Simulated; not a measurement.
# CuSnF6: a trial structure relaxed

Where does CuSnF6 go from the start given, structure reported for this formula (R-3, No. 148)?

Method: DFT PBEsol, scalar-relativistic, plane waves, PAW.

### 1 The system as given

It takes space group R-3 (No. 148, trigonal). The conventional cell has a = 5.130 Å, b = 5.130 Å, c = 13.820 Å, α = 90.00°, β = 90.00°, γ = 120.00°. Cu (site symmetry -3) has 6 F at 2.33 Å in its first shell of neighbours. Sn (site symmetry -3) is surrounded by 6 F at 1.96 Å. F (site symmetry 1) has 1 Sn at 1.96 Å and 1 Cu at 2.33 Å in its first shell of neighbours.

Coordinates:

```
CELL_PARAMETERS angstrom
2.56500 1.48090 4.60667
-2.56500 1.48090 4.60667
0.00000 -2.96181 4.60667
ATOMIC_POSITIONS crystal
Cu 0.50000 0.50000 0.50000
Sn 0.00000 0.00000 0.00000
F 0.42100 0.80900 0.01900
F 0.01900 0.42100 0.80900
F 0.80900 0.01900 0.42100
F 0.57900 0.19100 0.98100
F 0.98100 0.57900 0.19100
F 0.19100 0.98100 0.57900
```

### 2 Quick check of gap, pressure and forces

input.yaml reads:

```yaml
crystal:
  lattice:
    - [2.5649999304, 1.4809034003, 4.60667]
    - [-2.5649999304, 1.4809034003, 4.60667]
    - [0.0, -2.9618068006, 4.60667]
  atoms:
    - { symbol: Cu, position: [0.5, 0.5, 0.5], spin: 1.0 }
    - { symbol: Sn, position: [0.0, 0.0, 0.0] }
    - { symbol: F, position: [0.421, 0.809, 0.019] }
    - { symbol: F, position: [0.019, 0.421, 0.809] }
    - { symbol: F, position: [0.809, 0.019, 0.421] }
    - { symbol: F, position: [0.579, 0.191, 0.981] }
    - { symbol: F, position: [0.981, 0.579, 0.191] }
    - { symbol: F, position: [0.191, 0.981, 0.579] }
basis:
  ecutwfc: 420
kpoints:
  mp_grid: { grid: [6, 6, 6] }
hamiltonian:
  xc: pbesol
scf:
  occupations: { method: gaussian, width: 0.1 }
  lower_state_search: "off"
output:
  forces: true
  stress: true
  eigenvalues: true
  populations: true
magnetization:
  spin_polarized: true
```

Launch:

```sh
dft run input.yaml --threads 1 --pin off --max-ram 2560MiB --backend cpu --events-out ev --progress --plain --runs-dir out
```

Log, cut to the lines that bear on the results:

```text
[...]
SCF converged after 18 iterations
Magnetization: 1.0000 μB (38.0000 up, 37.0000 down)
Absolute magnetization: 1.0443 μB (∫|ρ↑−ρ↓|, with the PAW one-centre terms)
Spin contamination: 0.0007 ħ² per cell (⟨S²⟩ above its minimum at these occupations)
[...]
Free energy (F): -17338.999201 eV
[...]
E sigma→0 (E₀):  -17338.973483 eV
Entropy (-TS):   -0.051435 eV (-6.429 meV/atom)
Fermi energy:    3.015337 eV
[...]
--- Forces (eV/Å), atoms counted from 1 ---
  atom   1  Cu     0.00000000     0.00000000     0.00000000
  atom   2  Sn    -0.00000000     0.00000000     0.00000000
  atom   3  F      0.80265497    -1.12017555     0.43593368
[...]
  atom   7  F     -0.56877300    -1.25520737    -0.43593368
  atom   8  F      1.37142797     0.13503182    -0.43593368
[...]
--- Stress (GPa, compression-positive) ---
       -4.579381       0.000001       0.000000
       -0.000001      -4.579381      -0.000000
        0.000000      -0.000000       0.312775
  P = ⅓ Tr σ = -2.9487 GPa (-29.487 kbar)
--- Band table (eV; the first three rows and the last of 80) ---
[...]
--- Löwdin populations: 8 sites ---
  site symbol       q [e]    m [muB]
     0     Cu     17.7046     0.6465
     1     Sn     12.0133    -0.0064
     2      F      7.4921     0.0589
     3      F      7.4921     0.0589
     4      F      7.4921     0.0589
     5      F      7.4921     0.0589
     6      F      7.4921     0.0589
     7      F      7.4921     0.0589
  spilling = 0.004390 (of n_electrons = 75.000000)
```

Wall time 49 s (1 thread of Arm Neoverse V2, shared host); peak memory 0.56 GiB.

By site:

```csv
atom,moment in the atom's sphere (μB),Löwdin electrons
Cu1,0.68,17.70
Sn2,0.00,12.01
F3,0.05,7.49
F4,0.05,7.49
F5,0.05,7.49
F6,0.05,7.49
F7,0.05,7.49
F8,0.05,7.49
```

The Löwdin counts miss 0.33 of the 75 electrons, which the atomic orbitals do not span, so they are no charges.

Read-out: pressure -2.9 GPa, largest force 1.45 eV/Å, gap on this mesh none (metal). Stress or forces are large, so a loose relaxation on a coarse mesh comes first.

### 3 Coarse relaxation

Changes to input.yaml since step 2:

```diff
@@ -6,3 +6,3 @@
   atoms:
-    - { symbol: Cu, position: [0.5, 0.5, 0.5], spin: 1.0 }
+    - { symbol: Cu, position: [0.5, 0.5, 0.5], spin: 0.75 }
     - { symbol: Sn, position: [0.0, 0.0, 0.0] }
@@ -30 +30,6 @@
   spin_polarized: true
+relax:
+  adjacent_minimum: "off"
+  f_tol: 0.04
+  max_steps: 70
+  cell: { stress_tol: 0.4 }
```

Launch:

```sh
dft run input.yaml --threads 1 --pin off --max-ram 2560MiB --backend cpu --events-out ev --progress --plain --runs-dir out
```

Log:

```text
Warning: RAYON_NUM_THREADS=1 ignored (pool sized by the plan → 1); use --threads N
Engine: dft, aarch64-unknown-linux-gnu
Pseudopotentials: kind: paw
Pseudopotential: Cu, paw, valence charge 19, recommended cutoff 420 eV (normal), Cu.paw
Pseudopotential: Sn, paw, valence charge 14, recommended cutoff 420 eV (normal), Sn.paw
Pseudopotential: F, paw, valence charge 7, recommended cutoff 420 eV (normal), F.paw
Functional definition: PBEsol
  exchange = pbesol_x
  correlation = pbesol_c
Crystal: 8 atoms, lattice volume = 104.991 Å³
Basis set: ecut = 420 eV, 2079 PW (Γ), exchange–correlation on 80×80×80 points (8 copies of the dense FFT grid, shifted against one another)
Bands: 46, of which v1, the nominal top of the filled ones, is band 38 counted from 1 (37 counted from 0)
Symmetry: 6 space group operations
Space group: R-3 (ITA 148), of the structure as read, at distance tolerance 4.7e-5 Å
Magnetic group: BNS 148.17 (UNI 1247), of the structure as read, at distance tolerance 4.7e-5 Å
k-points: 40 of 216
Non-local potential: Cu, projectors of the file, l = 0: 3, l = 1: 2, l = 2: 3, l = 3: 1
Non-local potential: Sn, projectors of the file, l = 0: 2, l = 1: 2, l = 2: 2, l = 3: 2
Non-local potential: F, projectors of the file, l = 0: 2, l = 1: 2, l = 2: 1
PAW form: soft (Blöchl's): semilocal exchange-correlation on the pseudo side does not see the compensation charge
PAW frozen core: Cu, regenerated for the run's functional, and the local potential with it (the file was generated under x = pbe(κ = 0.804, μ = 0.2195149727645171), c = pbe(β = 0.06672455060314922))
PAW frozen core: Sn, regenerated for the run's functional, and the local potential with it (the file was generated under x = pbe(κ = 0.804, μ = 0.2195149727645171), c = pbe(β = 0.06672455060314922))
PAW frozen core: F, regenerated for the run's functional, and the local potential with it (the file was generated under x = pbe(κ = 0.804, μ = 0.2195149727645171), c = pbe(β = 0.06672455060314922))
PAW one-centre angular grid: Cu, 590 points (default); XC on 64 Gauss nodes
PAW one-centre angular grid: Sn, 590 points (default); XC on 64 Gauss nodes
PAW one-centre angular grid: F, 110 points (default); XC on 64 Gauss nodes
Initial density: superposition of atomic densities (chi_scale 0.1, normalization cell, long waves kept (reshape's long-wave potential 0.08 eV rms))
Starting moments: Σ|m| = 0.75 μB on 1 of 8 sites
Initial wavefunctions: pseudopotential atomic-orbital guess
Functional: x = pbesol(κ = 0.804, μ = 0.12345679012345678), c = pbesol(β = 0.046)
SCF iter   1: F=—  HF=-17348.429718 eV  |F-HF|=—  |Δ(HF+E_count)|=         —  Δρ=1.28e-1 (↑7.27e-2 ↓1.28e-1)  dr2=3.22e1  dr2_m=1.24e0  M=0.021 μB ∫|m|=0.045 μB  β_m=0.30  ethr=3.10e-3  ⟨swp⟩=6.0  Hψ=15747  notcnv=0  defer=10
preconditioner: auto → Kerker (q_TF=auto, 2.580 Å⁻¹)  [metal: Δε(μ)=0.002 eV  Ē_g=17.847 eV  σ=0.100 eV  W_gap=0.01  n_scr=26 (ndim 8)  ℏωp=29.7 eV  f_vac=0.064  D(μ)=13.70/eV (n_scr^D=192)]
spin=Collinear: Kerker preconditioning applied to the charge; magnetization (m = ρ↑ − ρ↓) channel mixes plain (no charge-response kernel on spin).
SCF iter   2: F=—  HF=-17340.968965 eV  |F-HF|=—  |Δ(HF+E_count)|=    7.46e0  Δρ=6.79e-2 (↑3.18e-2 ↓6.79e-2)  dr2=1.03e1  dr2_m=5.88e-1  M=0.088 μB ∫|m|=0.102 μB  β_m=0.30  ethr=3.10e-3  ⟨swp⟩=3.0  Hψ=8346  notcnv=0  defer=217
SCF iter   3: F=—  HF=-17339.598799 eV  |F-HF|=—  |Δ(HF+E_count)|=    1.37e0  Δρ=7.06e-2 (↑3.07e-2 ↓7.06e-2)  dr2=4.64e0  dr2_m=6.85e-1  M=1.000 μB ∫|m|=1.005 μB  β_m=1.00  ethr=3.10e-3  ⟨swp⟩=3.0  Hψ=7375  notcnv=0  defer=201
SCF iter   4: F=—  HF=-17339.477473 eV  |F-HF|=—  |Δ(HF+E_count)|=   1.21e-1  Δρ=7.96e-2 (↑1.68e-2 ↓7.96e-2)  dr2=6.99e0  dr2_m=1.61e0  M=0.391 μB ∫|m|=0.402 μB  β_m=0.30  ethr=3.10e-3  ⟨swp⟩=2.6  Hψ=7873  notcnv=0  defer=210
SCF iter   5: F=—  HF=-17338.975194 eV  |F-HF|=—  |Δ(HF+E_count)|=   5.02e-1  Δρ=2.28e-2 (↑6.67e-3 ↓2.28e-2)  dr2=6.61e-1  dr2_m=8.41e-2  M=1.000 μB ∫|m|=1.013 μB  β_m=1.00  ethr=3.10e-3  ⟨swp⟩=3.0  Hψ=5331  notcnv=0  defer=201
SCF iter   6: F=—  HF=-17339.093972 eV  |F-HF|=—  |Δ(HF+E_count)|=   1.19e-1  Δρ=2.22e-2 (↑1.57e-2 ↓2.22e-2)  dr2=1.22e0  dr2_m=1.08e-2  M=1.000 μB ∫|m|=1.022 μB  β_m=1.00  ethr=8.81e-4  ⟨swp⟩=2.0  Hψ=4705  notcnv=0  defer=202
SCF iter   7: F=—  HF=-17339.024126 eV  |F-HF|=—  |Δ(HF+E_count)|=   6.98e-2  Δρ=1.32e-2 (↑1.32e-2 ↓1.11e-2)  dr2=5.33e-1  dr2_m=1.55e-3  M=1.000 μB ∫|m|=1.021 μB  β_m=0.30  ethr=8.81e-4  ⟨swp⟩=2.5  Hψ=4390  notcnv=0  defer=203
Mixer restart at iter 7: flushing history
spin-set hold released at iteration 7 (site moments contracting): the magnetisation degrees of freedom join the quasi-Newton model from the next iteration; the mixer history was flushed
SCF iter   8: F=—  HF=-17338.953810 eV  |F-HF|=—  |Δ(HF+E_count)|=   7.03e-2  Δρ=1.07e-2 (↑4.67e-3 ↓1.07e-2)  dr2=2.26e-2  dr2_m=4.95e-2  M=1.000 μB ∫|m|=1.021 μB  β_m=0.29  ethr=7.10e-4  ⟨swp⟩=2.0  Hψ=6202  notcnv=0  defer=207
SCF iter   9: F=—  HF=-17338.970244 eV  |F-HF|=—  |Δ(HF+E_count)|=   1.64e-2  Δρ=5.75e-3 (↑4.11e-3 ↓5.75e-3)  dr2=9.26e-3  dr2_m=2.02e-2  M=1.000 μB ∫|m|=1.025 μB  β_m=0.41  ethr=3.01e-5  ⟨swp⟩=2.0  Hψ=6239  notcnv=0  defer=207
SCF iter  10: F=—  HF=-17338.995684 eV  |F-HF|=—  |Δ(HF+E_count)|=   2.54e-2  Δρ=4.76e-3 (↑1.20e-3 ↓4.76e-3)  dr2=8.85e-3  dr2_m=7.45e-3  M=1.000 μB ∫|m|=1.035 μB  β_m=0.82  ethr=1.23e-5  ⟨swp⟩=2.0  Hψ=6528  notcnv=0  defer=207
SCF iter  11: F=—  HF=-17338.998877 eV  |F-HF|=—  |Δ(HF+E_count)|=   3.19e-3  Δρ=1.68e-3 (↑5.32e-4 ↓1.68e-3)  dr2=1.27e-3  dr2_m=1.06e-3  M=1.000 μB ∫|m|=1.048 μB  β_m=0.68  ethr=1.18e-5  ⟨swp⟩=2.0  Hψ=5675  notcnv=0  defer=207
SCF iter  12: F=—  HF=-17338.999144 eV  |F-HF|=—  |Δ(HF+E_count)|=   2.67e-4  Δρ=8.94e-4 (↑1.25e-4 ↓8.94e-4)  dr2=6.06e-4  dr2_m=2.16e-4  M=1.000 μB ∫|m|=1.047 μB  β_m=0.84  ethr=1.70e-6  ⟨swp⟩=2.3  Hψ=6572  notcnv=0  defer=207
SCF iter  13: F=—  HF=-17338.999183 eV  |F-HF|=—  |Δ(HF+E_count)|=   3.93e-5  Δρ=1.86e-4 (↑1.15e-4 ↓1.86e-4)  dr2=8.89e-5  dr2_m=5.65e-6  M=1.000 μB ∫|m|=1.046 μB  β_m=0.88  ethr=8.08e-7  ⟨swp⟩=2.0  Hψ=3968  notcnv=0  defer=207
SCF iter  14: F=—  HF=-17338.999197 eV  |F-HF|=—  |Δ(HF+E_count)|=   1.38e-5  Δρ=1.11e-4 (↑4.39e-5 ↓1.11e-4)  dr2=1.53e-5  dr2_m=4.03e-6  M=1.000 μB ∫|m|=1.047 μB  β_m=0.94  ethr=1.18e-7  ⟨swp⟩=2.0  Hψ=5143  notcnv=0  defer=207
SCF iter  15: F=—  HF=-17338.999200 eV  |F-HF|=—  |Δ(HF+E_count)|=   2.83e-6  Δρ=1.52e-5 (↑1.10e-5 ↓1.52e-5)  dr2=1.49e-6  dr2_m=3.46e-8  M=1.000 μB ∫|m|=1.047 μB  β_m=0.95  ethr=2.04e-8  ⟨swp⟩=2.5  Hψ=4865  notcnv=0  defer=207
SCF iter  16: F=—  HF=-17338.999200 eV  |F-HF|=—  |Δ(HF+E_count)|=   5.93e-7  Δρ=6.69e-6 (↑5.05e-6 ↓6.69e-6)  dr2=3.27e-7  dr2_m=4.05e-9  M=1.000 μB ∫|m|=1.047 μB  β_m=0.98  ethr=1.98e-9  ⟨swp⟩=2.0  Hψ=5114  notcnv=0  defer=207
SCF iter  17: F=—  HF=-17338.999201 eV  |F-HF|=—  |Δ(HF+E_count)|=   8.62e-8  Δρ=7.25e-6 (↑3.57e-6 ↓7.25e-6)  dr2=1.69e-7  dr2_m=4.66e-9  M=1.000 μB ∫|m|=1.047 μB  β_m=0.99  ethr=1.33e-10  ⟨swp⟩=11.1  Hψ=15627  notcnv=0
SCF iter  18: F=-17338.999201 eV  HF=-17338.999201 eV  |F-HF|=8.14e-9  |Δ(HF+E_count)|=   5.88e-9  Δρ=3.15e-6 (↑8.45e-7 ↓3.15e-6)  dr2=1.48e-8  dr2_m=1.93e-9  M=1.000 μB ∫|m|=1.047 μB  ethr=1.33e-10  ⟨swp⟩=4.9  Hψ=12801  notcnv=0
SCF 1 converged in 18 iterations: F = -17338.999201 eV  dr2 = 1.48e-8
relax step   1: F+E_penalty+E_count = -17338.99920051 eV  Δ(F+E_penalty+E_count) = +0.000e0 eV  max|allowed force component| = 1.371e0 eV/Å  Δτ_max = 0.0000 Å  P = -2.949 GPa  Ω = 104.991 Å³  (18 SCF iters, dr2 threshold 1.00e-7 eV, accepted)
[... from here on, the SCF cycles and remarks between the steps are left out ...]
relax step   2: F+E_penalty+E_count = -17340.36374748 eV  Δ(F+E_penalty+E_count) = -1.365e0 eV  max|allowed force component| = 8.702e-1 eV/Å  Δτ_max = 0.1931 Å  P = -4.948 GPa  Ω = 103.781 Å³  energy of the carried Pulay correction = +6.282e-3 eV  (10 SCF iters, dr2 threshold 8.00e-7 eV, accepted)
relax step   3: F+E_penalty+E_count = -17340.77215922 eV  Δ(F+E_penalty+E_count) = -4.084e-1 eV  max|allowed force component| = 6.997e-1 eV/Å  Δτ_max = 0.1959 Å  P = +6.123 GPa  Ω = 94.784 Å³  energy of the carried Pulay correction = +5.536e-2 eV  (9 SCF iters, dr2 threshold 8.00e-7 eV, accepted)
relax step   4: F+E_penalty+E_count = -17341.00594490 eV  Δ(F+E_penalty+E_count) = -2.338e-1 eV  max|allowed force component| = 1.327e-1 eV/Å  Δτ_max = 0.0635 Å  P = +0.867 GPa  Ω = 100.650 Å³  energy of the carried Pulay correction = +2.287e-2 eV  (8 SCF iters, dr2 threshold 8.00e-7 eV, accepted)
relax step   5: F+E_penalty+E_count = -17341.02756570 eV  Δ(F+E_penalty+E_count) = -2.162e-2 eV  max|allowed force component| = 1.015e-1 eV/Å  Δτ_max = 0.0697 Å  P = -0.579 GPa  Ω = 104.573 Å³  energy of the carried Pulay correction = +2.160e-3 eV  (9 SCF iters, dr2 threshold 8.00e-7 eV, accepted)
relax step   6: F+E_penalty+E_count = -17341.03089806 eV  Δ(F+E_penalty+E_count) = -3.332e-3 eV  max|allowed force component| = 1.878e-2 eV/Å  Δτ_max = 0.0534 Å  P = -0.135 GPa  Ω = 106.586 Å³  energy of the carried Pulay correction = -8.165e-3 eV  (7 SCF iters, dr2 threshold 8.00e-7 eV, accepted)
relax step   7: F+E_penalty+E_count = -17341.04001861 eV  Δ(F+E_penalty+E_count) = -9.121e-3 eV  max|allowed force component| = 1.889e-2 eV/Å  Δτ_max = 0.0000 Å  P = +0.017 GPa  Ω = 106.586 Å³  stress off target by 1.33e-1 GPa  SCF on the basis re-selected at this cell (its energy is not comparable with the rows above)  (5 SCF iters)
basis re-selected at this cell: Δ(F+E_penalty+E_count) = -9.121e-3 eV, ΔP = +0.152 GPa vs the last step (what re-selecting the basis moved, of the pressure what is left beyond the Pulay correction that the steps carried, after the strain that the cell walked since its last selection, with what the two solves' SCF thresholds leave and, on support functions, any second-order correction that the steps lacked; it is no measure of the basis error at this ecutwfc). This SCF's stress stands 1.33e-1 GPa from its target on what of the cell is left free (relax.cell.stress_tol is 4.00e-1 GPa) and its largest allowed force component is 1.89e-2 eV/Å (relax.f_tol is 4.00e-2 eV/Å): within both
SCF converged after 5 iterations
Magnetization: 1.0000 μB (38.0000 up, 37.0000 down)
Absolute magnetization: 1.0425 μB (∫|ρ↑−ρ↓|, with the PAW one-centre terms)
Spin contamination: 0.0019 ħ² per cell (⟨S²⟩ above its minimum at these occupations)
Per-site moments (μB) at R_I (Å): [(0.7646174487874396, 0.8249546318589897), (0.0009621416491425145, 0.8199335961132899), (0.03749713634619876, 0.8199335961132903), (0.03749713634619865, 0.8199335961132899), (0.03749713634619876, 0.8199335961132904), (0.03749713634619874, 0.8199335961132906), (0.03749713634619869, 0.8199335961132905), (0.037497136346198605, 0.8199335961132909)]
Free energy (F): -17341.040019 eV
Harris-Foulkes:  -17341.040018 eV  (|F-HF|=2.85e-7)
Internal energy: -17341.015492 eV  (E = F + TS)
E sigma→0 (E₀):  -17341.027755 eV
Entropy (-TS):   -0.024527 eV (-3.066 meV/atom)
Fermi energy:    4.238969 eV
--- Per-component energies (eV) ---
  E_band       = -968.064512
  E_kinetic    = 1716.020822
  E_local      = -10720.633509  (includes V_loc(G=0)·N_el)
  E_nonlocal   = 810.123628
  E_hartree    = 4625.700125
  E_xc         = -930.416584
  E_vxc        = -809.127599  (∫ρ·V_xc dr)
  E_paw        = -6865.248411  (= ΣΔE_a)
  E_vpaw       = -1215.864320  (= ΣTr[D̂ρ^β])
  E_aug_tail   = 0.012706  (compensation charges beyond the density's cutoff)
  E_ewald      = -5977.319966
  E_core_change = 0.745698  (= ΣΔE_core)
  E_smearing   = -0.024527  (= −TS)
  E_closure    = 0.000000  (closes the sum)
  Σ components = -17341.040019   (vs F -17341.040019, Δ=0.00e0)
--- Forces (eV/Å), atoms counted from 1 ---
  atom   1  Cu     0.00000000    -0.00000000     0.00000000
  atom   2  Sn     0.00000000     0.00000000     0.00000000
  atom   3  F     -0.01477452    -0.01219534     0.01157455
  atom   4  F      0.01794874    -0.00669744     0.01157455
  atom   5  F     -0.00317422     0.01889278     0.01157455
  atom   6  F      0.01477452     0.01219534    -0.01157455
  atom   7  F     -0.01794874     0.00669744    -0.01157455
  atom   8  F      0.00317422    -0.01889278    -0.01157455
  max |Σ_I F_I| component: 8.24e-18 eV/Å
--- Stress (GPa, compression-positive) ---
        0.092848       0.000008      -0.000000
       -0.000008       0.092848       0.000000
       -0.000000       0.000000      -0.133203
  P = ⅓ Tr σ = 0.0175 GPa (0.175 kbar)
--- Band table (eV; the first three rows and the last of 80) ---
  k-point 0 ↑: bands = ["-108.0774", "-65.5959", "-65.5901", "-65.5901", "-19.0894", "-19.0894", "-19.0512", "-18.2773", "-18.2216", "-18.2216", "-16.4848", "-16.4848", "-16.4757", "-15.4718", "-15.4718", "-4.4027", "-1.9212", "-1.9212", "-1.6117", "-0.9098", "-0.9098", "-0.5531", "-0.3190", "-0.3190", "0.4382", "0.6201", "0.9962", "0.9962", "1.2554", "1.3187", "1.3187", "1.4644", "1.4644", "2.4793", "2.4992", "2.4992", "3.3994", "3.3994", "6.2853", "12.5931", "12.6076", "13.3554", "13.3554", "15.0478", "15.8842", "17.1492"]
[... 3 lines left out ...]
--- Relaxed structure (6 steps of the walk, 6 accepted, 1 SCFs on fresh bases) ---
  F+E_penalty+E_count = -17341.04001861 eV   max|allowed force component| = 1.889e-2 eV/Å   (the final SCF, on the basis selected at the relaxed cell)
  cell:  # Å, volume = 106.5857 Å³
    - [2.574889394580034, 1.4866130850942951, 4.64078022966456]
    - [-2.574889394580034, 1.4866130850942951, 4.64078022966456]
    - [5.893292042089584e-21, -2.9732261701885903, 4.64078022966456]
  atoms:
    - { symbol: Cu, position: [0.49999999999999994, 0.49999999999999994, 0.49999999999999994] }
    - { symbol: Sn, position: [-8.417549951502195e-19, 3.417795722263597e-19, 9.214077189439475e-19] }
    - { symbol: F, position: [0.37497888651669187, 0.7488753911138504, 0.12356603749366263] }
    - { symbol: F, position: [0.12356603749366263, 0.37497888651669176, 0.7488753911138505] }
    - { symbol: F, position: [0.7488753911138503, 0.12356603749366268, 0.37497888651669187] }
    - { symbol: F, position: [0.625021113483308, 0.2511246088861496, 0.8764339625063373] }
    - { symbol: F, position: [0.8764339625063373, 0.625021113483308, 0.25112460888614957] }
    - { symbol: F, position: [0.25112460888614974, 0.8764339625063373, 0.6250211134833079] }
--- Löwdin populations: 8 sites ---
  site symbol       q [e]    m [muB]
     0     Cu     17.6015     0.7298
     1     Sn     11.9787    -0.0071
     2      F      7.5170     0.0444
     3      F      7.5170     0.0444
     4      F      7.5170     0.0444
     5      F      7.5170     0.0444
     6      F      7.5170     0.0444
     7      F      7.5170     0.0444
  spilling = 0.004237 (of n_electrons = 75.000000)
```

Run time: 3.8 min. Hardware: 1 thread of Arm Neoverse V2, shared host; peak memory 0.6 GiB.

Relaxation path:

```
step  E - E(step 1) (eV/cell)  largest force component (eV/Å)  pressure (GPa)  volume (Å³)
   1                   0.0000                          1.3714           -2.95       104.99
   2                  -1.3645                          0.8702           -4.95       103.78
   3                  -1.7730                          0.6997            6.12        94.78
   4                  -2.0067                          0.1327            0.87       100.65
   5                  -2.0284                          0.1015           -0.58       104.57
   6                  -2.0317                          0.0188           -0.13       106.59
   7                  -2.0408                          0.0189            0.02       106.59
```

Step 1 is the start. Step 7 repeats the geometry before it on a plane-wave basis chosen anew for that cell, so its energy need not be comparable with the rows above.

Lengths and angles in the start's conventional setting:

|  | before | after | change |
| --- | --- | --- | --- |
| a (Å) | 5.130 | 5.150 | +0.4 % |
| b (Å) | 5.130 | 5.150 | +0.4 % |
| c (Å) | 13.820 | 13.922 | +0.7 % |
| volume (Å³/atom) | 13.12 | 13.32 | +1.5 % |
| shortest distance (Å) | 1.965 | 1.988 | +1.2 % |
| space group (0.01 Å) | R-3 | R-3 | same |

Forces and stress were held to the start's 6 operations: a distortion of lower symmetry was not tested.

Per atom:

```csv
atom,moment in the atom's sphere (μB),Löwdin electrons
Cu1,0.76,17.60
Sn2,0.00,11.98
F3,0.04,7.52
F4,0.04,7.52
F5,0.04,7.52
F6,0.04,7.52
F7,0.04,7.52
F8,0.04,7.52
```

The Löwdin counts miss 0.32 of the 75 electrons, which the atomic orbitals do not span, so they are no charges.

(Part 1 of 3 ends here.)
